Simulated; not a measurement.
# Ca: a listed cell, distorted in several ways

Aim: see how energy, forces, stress and gap of Ca answer to random distortions, further strains and shifts, swapped elements, distortions that keep the symmetry. Nothing is relaxed unless a step says so.

Method: DFT PBEsol, scalar-relativistic, plane waves, PAW.

## 1. The system as given

Symmetry: I4/mmm, No. 139, tetragonal system. Conventional cell: a = 4.410 Å, b = 4.410 Å, c = 4.392 Å, α = 90.00°, β = 90.00°, γ = 90.00°. Ca (site symmetry 4/mmm) is surrounded by 8 Ca at 3.81 Å.

As a file:

```
Ca
1.0
    -2.20520    2.20520    2.19611
     2.20520   -2.20520    2.19611
     2.20520    2.20520   -2.19611
Ca
1
Cartesian
  0.0000 0.0000 2.1961
```

The structure comes from the Materials Project (structure only).

## 2. A distortion of lower symmetry

Against the listed cell: strain xx, yy, zz, yz, xz, xy = +0.7, -0.9, +0.6, +0.0, +0.0, -0.2 %.

File input.yaml:

```yaml
crystal:
  lattice:
    - [-2.2234860523, 2.1895479488, 2.2092256154]
    - [2.2234860523, -2.1895479488, 2.2092256154]
    - [2.2166940211, 2.1827559177, -2.2092256154]
  atoms:
    - { symbol: Ca, position: [0.5, 0.5, 0.0] }
basis:
  ecutwfc: 420
kpoints:
  mp_grid: { grid: [12, 12, 12] }
hamiltonian:
  xc: pbesol
scf:
  occupations: { method: gaussian, width: 0.1 }
output:
  forces: true
  stress: true
  eigenvalues: true
```

On the command line:

```sh
> dft run input.yaml --threads 1 --pin off --max-ram 1331MiB --backend cpu --events-out ev --progress --plain --runs-dir out
```

The program printed, shortened:

```text
Warning: RAYON_NUM_THREADS=1 ignored (pool sized by the plan → 1); use --threads N
[...]
Pseudopotentials: kind: paw
Pseudopotential: Ca, paw, valence charge 10, recommended cutoff 420 eV (normal), Ca.paw
Functional definition: PBEsol
[...]
Crystal: 1 atoms, lattice volume = 42.889 Å³
Basis set: ecut = 420 eV, 859 PW (Γ), exchange–correlation on 54×54×54 points (8 copies of the dense FFT grid, shifted against one another)
Bands: 9, of which v1, the nominal top of the filled ones, is band 5 counted from 1 (4 counted from 0)
Symmetry: 4 space group operations
Space group: C2/m (ITA 12), of the structure as read, at distance tolerance 3.5e-5 Å
k-points: 476 of 1728
[...]
SCF iter   1: F=—  HF=-1793.712478 eV  |F-HF|=—  |Δ(HF+E_count)|=         —  Δρ=2.34e-3  dr2=2.32e-3  ethr=1.77e-3  ⟨swp⟩=6.0  Hψ=35566  notcnv=0
[...]
SCF iter   6: F=-1793.711620 eV  HF=-1793.711620 eV  |F-HF|=1.82e-10  |Δ(HF+E_count)|=   1.53e-8  Δρ=1.40e-6  dr2=8.25e-10  ethr=9.08e-10  ⟨swp⟩=2.0  Hψ=14951  notcnv=0
[...]
SCF converged after 6 iterations
Free energy (F): -1793.711620 eV
[...]
E sigma→0 (E₀):  -1793.706991 eV
Entropy (-TS):   -0.009257 eV (-9.257 meV/atom)
Fermi energy:    4.824538 eV
[...]
--- Forces (eV/Å), atoms counted from 1 ---
  atom   1  Ca     0.00000000     0.00000000     0.00000000
[...]
--- Stress (GPa, compression-positive) ---
       -0.906411       0.030328      -0.000000
        0.030328      -0.936483       0.000000
       -0.000000       0.000000      -0.921044
  P = ⅓ Tr σ = -0.9213 GPa (-9.213 kbar)
--- Band table (eV; the first three rows and the last of 476) ---
  k-point 0: bands = ["-37.1268", "-18.1219", "-18.1200", "-18.1191", "0.7651", "7.0288", "7.0773", "7.0999", "8.0773"]
[...]
```

Run time: 26 s. Hardware: 1 thread of an x86-64 CPU, shared host; peak memory 0.46 GiB.

## 3. A random distortion, cell strained

Against the listed cell: strain xx, yy, zz, yz, xz, xy = +1.6, +1.8, +0.4, +0.1, -0.3, +1.0 %.

File input.yaml:

```yaml
crystal:
  lattice:
    - [-2.2266533293, 2.2258371677, 2.2147326651]
    - [2.2120272047, -2.2217523942, 2.1959443193]
    - [2.2707574274, 2.2658564922, -2.210630984]
  atoms:
    - { symbol: Ca, position: [0.5, 0.5, 0.0] }
basis:
  ecutwfc: 420
kpoints:
  mp_grid: { grid: [12, 12, 12] }
hamiltonian:
  xc: pbesol
scf:
  occupations: { method: gaussian, width: 0.1 }
output:
  forces: true
  stress: true
  eigenvalues: true
```

On the command line:

```sh
> dft run input.yaml --threads 1 --pin off --max-ram 1331MiB --backend cpu --events-out ev --progress --plain --runs-dir out
```

The program printed, shortened:

```text
Warning: RAYON_NUM_THREADS=1 ignored (pool sized by the plan → 1); use --threads N
[...]
[... 3 set-up lines as earlier in the session ...]
[...]
Crystal: 1 atoms, lattice volume = 44.400 Å³
Basis set: ecut = 420 eV, 901 PW (Γ), exchange–correlation on 54×54×54 points (8 copies of the dense FFT grid, shifted against one another)
Bands: 9, of which v1, the nominal top of the filled ones, is band 5 counted from 1 (4 counted from 0)
Symmetry: 2 space group operations
Space group: P-1 (ITA 2), of the structure as read, at distance tolerance 3.5e-5 Å
k-points: 868 of 1728
[...]
SCF iter   1: F=—  HF=-1793.701002 eV  |F-HF|=—  |Δ(HF+E_count)|=         —  Δρ=2.32e-3  dr2=2.57e-3  ethr=1.77e-3  ⟨swp⟩=6.0  Hψ=64790  notcnv=0
[...]
SCF iter   6: F=-1793.700072 eV  HF=-1793.700072 eV  |F-HF|=2.10e-10  |Δ(HF+E_count)|=   1.61e-8  Δρ=1.36e-6  dr2=7.18e-10  ethr=1.00e-9  ⟨swp⟩=4.8  Hψ=38569  notcnv=0
[...]
SCF converged after 6 iterations
Free energy (F): -1793.700072 eV
[...]
E sigma→0 (E₀):  -1793.695564 eV
Entropy (-TS):   -0.009017 eV (-9.017 meV/atom)
Fermi energy:    4.589548 eV
[...]
--- Forces (eV/Å), atoms counted from 1 ---
  atom   1  Ca     0.00000000     0.00000000     0.00000000
[...]
--- Stress (GPa, compression-positive) ---
       -1.389821      -0.209940       0.065973
       -0.209940      -1.383587      -0.023321
        0.065973      -0.023321      -1.392183
  P = ⅓ Tr σ = -1.3885 GPa (-13.885 kbar)
--- Band table (eV; the first three rows and the last of 868) ---
  k-point 0: bands = ["-37.4467", "-18.4448", "-18.4435", "-18.4416", "0.5956", "6.7208", "6.7613", "6.8680", "7.7516"]
[...]
```

It took 44 s on 1 thread of an x86-64 CPU, shared host; peak memory 0.62 GiB.

## 4. A further run, with the input changed

input.yaml: that of step 3 with these lines changed.

```diff
@@ -10,3 +10,3 @@
 kpoints:
-  mp_grid: { grid: [12, 12, 12] }
+  mp_grid: { grid: [1, 1, 1] }
 hamiltonian:
@@ -15,5 +15,6 @@
   occupations: { method: gaussian, width: 0.1 }
+  max_iter: 80
 output:
   forces: true
+  eigenvalues: true
   stress: true
-  eigenvalues: true
```

On the command line:

```sh
> dft run input.yaml --threads 1 --pin off --max-ram 1331MiB --backend cpu --events-out ev --progress --plain --runs-dir out
```

The program printed, shortened:

```text
Warning: RAYON_NUM_THREADS=1 ignored (pool sized by the plan → 1); use --threads N
[...]
[... 3 set-up lines as earlier in the session ...]
[...]
Crystal: 1 atoms, lattice volume = 44.400 Å³
Basis set: ecut = 420 eV, 901 PW (Γ), exchange–correlation on 54×54×54 points (8 copies of the dense FFT grid, shifted against one another)
Bands: 9, of which v1, the nominal top of the filled ones, is band 5 counted from 1 (4 counted from 0)
[... 2 set-up lines as earlier in the session ...]
k-points: 1
[...]
SCF iter   1: F=—  HF=-1798.673126 eV  |F-HF|=—  |Δ(HF+E_count)|=         —  Δρ=7.47e-3  dr2=3.83e-2  ethr=1.77e-3  ⟨swp⟩=4.0  Hψ=63  notcnv=0
[...]
SCF iter   6: F=-1798.650511 eV  HF=-1798.650511 eV  |F-HF|=3.39e-9  |Δ(HF+E_count)|=   1.85e-8  Δρ=5.84e-6  dr2=7.01e-9  ethr=7.53e-10  ⟨swp⟩=3.0  Hψ=50  notcnv=0
[...]
SCF converged after 6 iterations
Free energy (F): -1798.650511 eV
[...]
E sigma→0 (E₀):  -1798.650511 eV
Fermi energy:    3.511726 eV
[...]
--- Forces (eV/Å), atoms counted from 1 ---
  atom   1  Ca     0.00000000     0.00000000     0.00000000
[...]
--- Stress (GPa, compression-positive) ---
       -8.393374      -0.492798       0.159728
       -0.492798      -8.394399      -0.054072
        0.159728      -0.054072      -8.322287
  P = ⅓ Tr σ = -8.3700 GPa (-83.700 kbar)
--- Band table (eV) ---
  k-point 0: bands = ["-37.9037", "-18.8672", "-18.8665", "-18.8658", "0.5575", "6.4660", "6.5057", "6.6091", "7.4755"]
```

Run time: 1.8 s. Hardware: 1 thread of an x86-64 CPU, shared host; peak memory 0.27 GiB.

## 5. A look at that input

This run ends as converged. Convergence says nothing about whether the input makes sense.

In the input, kpoints.mp_grid.grid is [1, 1, 1]. The zone is sampled at a single point, which suits only large cells or molecules.

To undo it: set kpoints.mp_grid.grid to [12, 12, 12].

```csv
run,ending,energy change,pressure (GPa),gap (eV),force (eV/Å),cycles,time
step 3,converged,0,-1.4,0.00,0.00,6,44 s
altered,converged,-4.95 eV/atom,-8.4,5.91,0.00,6,1.8 s
```

Changing the k-point mesh moves the energy by -4.95 eV/atom, and the pressure goes from -1.4 to -8.4 GPa and a gap of 5.91 eV opens on the mesh. The energy is not variational in the mesh, so the sign tells nothing. A gap read on a mesh depends on which points the mesh holds, and a coarse mesh shifts the density too. Cost: 1.8 s against 44 s.

## 6. A distortion of lower symmetry

What differs from the listed cell: strain xx, yy, zz, yz, xz, xy = +2.5, +2.9, +4.0, +1.0, +0.0, +0.0 %.

input.yaml: that of step 3 with these lines changed.

```diff
@@ -2,5 +2,5 @@
   lattice:
-    - [-2.2266533293, 2.2258371677, 2.2147326651]
-    - [2.2120272047, -2.2217523942, 2.1959443193]
-    - [2.2707574274, 2.2658564922, -2.210630984]
+    - [-2.2600924537, 2.2914477746, 2.3064945967]
+    - [2.2600924537, -2.2475254784, 2.2623904986]
+    - [2.2600924537, 2.2475254784, -2.2623904986]
   atoms:
```

On the command line:

```sh
> dft run input.yaml --threads 1 --pin off --max-ram 1331MiB --backend cpu --events-out ev --progress --plain --runs-dir out
```

The program printed, shortened:

```text
Warning: RAYON_NUM_THREADS=1 ignored (pool sized by the plan → 1); use --threads N
[...]
[... 3 set-up lines as earlier in the session ...]
[...]
Crystal: 1 atoms, lattice volume = 46.866 Å³
Basis set: ecut = 420 eV, 943 PW (Γ), exchange–correlation on 54×54×54 points (8 copies of the dense FFT grid, shifted against one another)
Bands: 9, of which v1, the nominal top of the filled ones, is band 5 counted from 1 (4 counted from 0)
[... 1 set-up line as earlier in the session ...]
Space group: C2/m (ITA 12), of the structure as read, at distance tolerance 3.6e-5 Å
k-points: 476 of 1728
[...]
SCF iter   1: F=—  HF=-1793.674770 eV  |F-HF|=—  |Δ(HF+E_count)|=         —  Δρ=2.25e-3  dr2=2.73e-3  ethr=1.77e-3  ⟨swp⟩=5.9  Hψ=35066  notcnv=0
[...]
SCF iter   6: F=-1793.673758 eV  HF=-1793.673758 eV  |F-HF|=3.44e-10  |Δ(HF+E_count)|=   1.84e-8  Δρ=1.24e-6  dr2=5.38e-10  ethr=1.00e-9  ⟨swp⟩=4.9  Hψ=21299  notcnv=0
[...]
SCF converged after 6 iterations
Free energy (F): -1793.673758 eV
[...]
E sigma→0 (E₀):  -1793.669380 eV
Entropy (-TS):   -0.008756 eV (-8.756 meV/atom)
Fermi energy:    4.238392 eV
[...]
--- Forces (eV/Å), atoms counted from 1 ---
  atom   1  Ca    -0.00000000     0.00000000    -0.00000000
[...]
--- Stress (GPa, compression-positive) ---
       -2.016870      -0.000000      -0.000000
       -0.000000      -2.024046      -0.190918
       -0.000000      -0.190918      -2.017413
  P = ⅓ Tr σ = -2.0194 GPa (-20.194 kbar)
--- Band table (eV; the first three rows and the last of 476) ---
  k-point 0: bands = ["-37.9298", "-18.9307", "-18.9304", "-18.9291", "0.3458", "6.3115", "6.3325", "6.4217", "7.2909"]
[...]
```

It took 26 s on 1 thread of an x86-64 CPU, shared host; peak memory 0.48 GiB.

## 7. One element swapped, cell strained: Ca → Mg, first probe

What differs from the listed cell: Mg takes all sites of Ca, and lengths are scaled by 0.881 as a first guess of the size; strain xx, yy, zz, yz, xz, xy = -3.2, -3.2, -3.2, +0.0, +0.0, +0.0 %.

File input.yaml:

```yaml
crystal:
  lattice:
    - [-1.8796070261, 1.8796070261, 1.8718590822]
    - [1.8796070261, -1.8796070261, 1.8718590822]
    - [1.8796070261, 1.8796070261, -1.8718590822]
  atoms:
    - { symbol: Mg, position: [0.5, 0.5, 0.0] }
basis:
  ecutwfc: 420
kpoints:
  mp_grid: { grid: [6, 6, 6] }
hamiltonian:
  xc: pbesol
scf:
  occupations: { method: gaussian, width: 0.1 }
output:
  forces: true
  stress: true
  eigenvalues: true
```

On the command line:

```sh
> dft run input.yaml --threads 1 --pin off --max-ram 1331MiB --backend cpu --events-out ev --progress --plain --runs-dir out
```

The program printed, shortened:

```text
Warning: RAYON_NUM_THREADS=1 ignored (pool sized by the plan → 1); use --threads N
[...]
[... 1 set-up line as earlier in the session ...]
Pseudopotential: Mg, paw, valence charge 10, recommended cutoff 420 eV (normal), Mg.paw
[... 1 set-up line as earlier in the session ...]
[...]
Crystal: 1 atoms, lattice volume = 26.453 Å³
Basis set: ecut = 420 eV, 531 PW (Γ), exchange–correlation on 48×48×48 points (8 copies of the dense FFT grid, shifted against one another)
Bands: 9, of which v1, the nominal top of the filled ones, is band 5 counted from 1 (4 counted from 0)
Symmetry: 16 space group operations
Space group: I4/mmm (ITA 139), of the structure as read, at distance tolerance 3.0e-5 Å
k-points: 30 of 216
[...]
SCF iter   1: F=—  HF=-1911.972590 eV  |F-HF|=—  |Δ(HF+E_count)|=         —  Δρ=1.42e-3  dr2=1.93e-4  ethr=1.77e-3  ⟨swp⟩=5.5  Hψ=1868  notcnv=0
[...]
SCF iter   6: F=-1911.972314 eV  HF=-1911.972314 eV  |F-HF|=1.32e-8  |Δ(HF+E_count)|=   1.62e-7  Δρ=8.04e-6  dr2=5.18e-9  ethr=1.00e-9  ⟨swp⟩=4.9  Hψ=1174  notcnv=0
[...]
SCF converged after 6 iterations
Free energy (F): -1911.972314 eV
[...]
E sigma→0 (E₀):  -1911.971060 eV
Entropy (-TS):   -0.002508 eV (-2.508 meV/atom)
Fermi energy:    4.684681 eV
[...]
--- Forces (eV/Å), atoms counted from 1 ---
  atom   1  Mg     0.00000000     0.00000000    -0.00000000
[...]
--- Stress (GPa, compression-positive) ---
       -4.305981       0.000000      -0.000000
        0.000000      -4.305981       0.000000
        0.000000       0.000000      -4.148093
  P = ⅓ Tr σ = -4.2534 GPa (-42.534 kbar)
--- Band table (eV; the first three rows and the last of 30) ---
  k-point 0: bands = ["-71.3702", "-38.3017", "-38.3017", "-38.3010", "-1.8210", "16.5774", "16.6516", "16.6516", "17.8437"]
[...]
```

Wall time 2.8 s (1 thread of an x86-64 CPU, shared host); peak memory 0.27 GiB.

[end of part 1 of 2]
